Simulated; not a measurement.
**GeF₄ (singlet): relaxing a cheap start**

Aim: relax a generated start of GeF₄ (singlet) and see which bonds hold.

Program: an electronic-structure code, Gaussian basis. Level of theory: RKS PBE0/def2-TZVP. These are calculated values, not measurements.

### 1 Starting geometry

5 atoms, charge 0, spin multiplicity 1.

Atoms are counted from 1 here; the program's logs count them from 0.

Bond lengths: Ge1–F2 1.672 Å, Ge1–F3 1.672 Å, Ge1–F4 1.672 Å, Ge1–F5 1.672 Å. Angles: F2–Ge1–F3 109.5°, F2–Ge1–F4 109.5°, F2–Ge1–F5 109.5°, F3–Ge1–F4 109.5°, F3–Ge1–F5 109.5°, F4–Ge1–F5 109.5°.

The start was built by rule and, where that kept it together, relaxed with GFN2-xTB. Sticks and bond lists go by distance. No spin-orbit coupling is included. 

### 2 The run

File in.yaml:

```yaml
crystal:
  periodic: [false, false, false]
  atoms:
    - {symbol: Ge, position_ang: [0.000000, 0.000000, 0.000000]}
    - {symbol: F, position_ang: [0.962844, 0.968940, 0.964526]}
    - {symbol: F, position_ang: [-0.965665, -0.964308, 0.966347]}
    - {symbol: F, position_ang: [-0.965212, 0.961934, -0.969162]}
    - {symbol: F, position_ang: [0.968033, -0.966565, -0.961711]}
basis:
  gaussian: {orbitals: def2-TZVP}
hamiltonian: {xc: pbe0}
relax: {f_tol: 0.004, max_steps: 80}
```

On the command line:

```
dft run in.yaml --threads 1 --pin off --events-out ev --progress --plain --max-ram 2176MiB
```

The program printed:

```text
Functional definition: PBE0
  name "PBE0"
  cite "Adamo & Barone, J. Chem. Phys. 110, 6158 (1999) doi:10.1063/1.478522"
  cite "Perdew, Burke & Ernzerhof, Phys. Rev. Lett. 77, 3865 (1996) doi:10.1103/PhysRevLett.77.3865"
  parent pbe
  parameter a = 0.25
  parameter kappa = 0.804
  parameter beta = 0.06672455060314922
  exchange = (1 - a)*pbe_x(kappa = kappa, mu = beta*pi^2/3) + a*exact_x
  correlation = pbe_c(beta = beta)
1025 factors; their error is unknown
mean field evaluation 1: about -67371.7052 eV, gradient 6.4e1 eV
mean field evaluation 2: about -67364.2961 eV, gradient 1.0e2 eV
mean field evaluation 4: about -67376.9916 eV, gradient 1.3e0 eV
mean field evaluation 8: about -67377.2955 eV, gradient 7.0e-3 eV
mean field -67377.29554344 eV, -2476.0699412503 hartree, gradient 2.9e-5 eV, S^2 0.000000; 0 other end points of the search recorded, 0 dependent functions left out
the calculation of the forces begins
reference -67377.29555860 eV, -2476.0699418074 hartree; 34, 34 occupied and 138, 138 virtual orbitals, 1025 factors
relax step   1: F+E_penalty+E_count = -67377.29554344 eV  Δ(F+E_penalty+E_count) = +0.000e0 eV  max|allowed force component| = 4.444e-1 eV/Å  Δτ_max = 0.0000 Å  (25 SCF iters, accepted)
these checks for a lower state are left out or cut short: starts, cluster_reference, orbital_swaps, neighbouring_geometries, increment
1025 factors; their error is unknown
mean field evaluation 16: about -67377.0169 eV, gradient 3.3e-3 eV
mean field -67377.31954265 eV, -2476.0708232050 hartree, gradient 2.3e-5 eV, S^2 0.000000; 0 other end points of the search recorded, 0 dependent functions left out
the calculation of the forces begins
reference -67377.31955782 eV, -2476.0708237622 hartree; 34, 34 occupied and 138, 138 virtual orbitals, 1025 factors
relax step   2: F+E_penalty+E_count = -67377.31954265 eV  Δ(F+E_penalty+E_count) = -2.400e-2 eV  max|allowed force component| = 1.844e-1 eV/Å  Δτ_max = 0.0111 Å  (27 SCF iters, accepted)
these checks for a lower state are left out or cut short: starts, cluster_reference, orbital_swaps, neighbouring_geometries, increment
1025 factors; their error is unknown
mean field -67377.32479747 eV, -2476.0710163160 hartree, gradient 2.4e-5 eV, S^2 0.000000; 0 other end points of the search recorded, 0 dependent functions left out
the calculation of the forces begins
reference -67377.32481264 eV, -2476.0710168733 hartree; 34, 34 occupied and 138, 138 virtual orbitals, 1025 factors
relax step   3: F+E_penalty+E_count = -67377.32479747 eV  Δ(F+E_penalty+E_count) = -5.255e-3 eV  max|allowed force component| = 3.011e-3 eV/Å  Δτ_max = 0.0085 Å  (27 SCF iters, accepted)
1025 factors; their error is unknown
mean field evaluation 32: about -67377.3248 eV, gradient 2.3e-5 eV
mean field -67377.32479747 eV, -2476.0710163160 hartree, gradient 2.3e-5 eV, S^2 0.000000; 1 other end points of the search recorded, 0 dependent functions left out
the calculation of the forces begins
reference -67377.32481264 eV, -2476.0710168733 hartree; 34, 34 occupied and 138, 138 virtual orbitals, 1025 factors
Total energy: -67377.32481264 eV, -2476.0710168733 hartree
Atom 0 at     0.000000     0.000000    -0.000000 Å, force    -0.000000     0.000000     0.000001 eV/Å
Atom 1 at     0.974116     0.980283     0.975817 Å, force    -0.002991    -0.003010    -0.002997 eV/Å
Atom 2 at    -0.976970    -0.975597     0.977660 Å, force     0.003000     0.002996    -0.003002 eV/Å
Atom 3 at    -0.976511     0.973195    -0.980508 Å, force     0.002998    -0.002988     0.003011 eV/Å
Atom 4 at     0.979365    -0.977880    -0.972969 Å, force    -0.003007     0.003003     0.002987 eV/Å
Dipole moment:     0.000000    -0.000000    -0.000000 e Å
```

Wall time 14 s (1 thread of Intel Xeon 6975P-C, shared host); peak memory 0.38 GiB.

Energy and force along the way:

| step | energy from step 1 (eV) | largest force component (eV/Å) |
| --- | --- | --- |
| 1 | 0.0000 | 0.4444 |
| 2 | -0.0240 | 0.1844 |
| 3 | -0.0293 | 0.0030 |

Bond lengths before and after, largest changes first:

| bond | before (Å) | after (Å) | change (Å) |
| --- | --- | --- | --- |
| Ge1–F3 | 1.672 | 1.692 | +0.020 |
| Ge1–F2 | 1.672 | 1.692 | +0.020 |
| Ge1–F4 | 1.672 | 1.692 | +0.020 |
| Ge1–F5 | 1.672 | 1.692 | +0.020 |

Mulliken charges at the end point, from the report:

| atom | value (e) |
| --- | --- |
| Ge1 | 1.23 |
| F2 | -0.31 |
| F3 | -0.31 |
| F4 | -0.31 |
| F5 | -0.31 |

At the end: Bond lengths: Ge1–F2 1.692 Å, Ge1–F3 1.692 Å, Ge1–F4 1.692 Å, Ge1–F5 1.692 Å. Angles: F2–Ge1–F3 109.5°, F2–Ge1–F4 109.5°, F2–Ge1–F5 109.5°, F3–Ge1–F4 109.5°, F3–Ge1–F5 109.5°, F4–Ge1–F5 109.5°.

### 3 Summary of results

```
                  quantity           value
                     steps               3
             energy gained        0.029 eV
shift from the start (rms)         0.018 Å
              total energy  -67377.3248 eV
             dipole moment          0.00 D
```

The bonds of the start are those of the end. Ge1–F3 went from 1.672 to 1.692 Å. No vibrations were run, so this is a stationary point, not a proven minimum, and this spin need not be the ground state's.
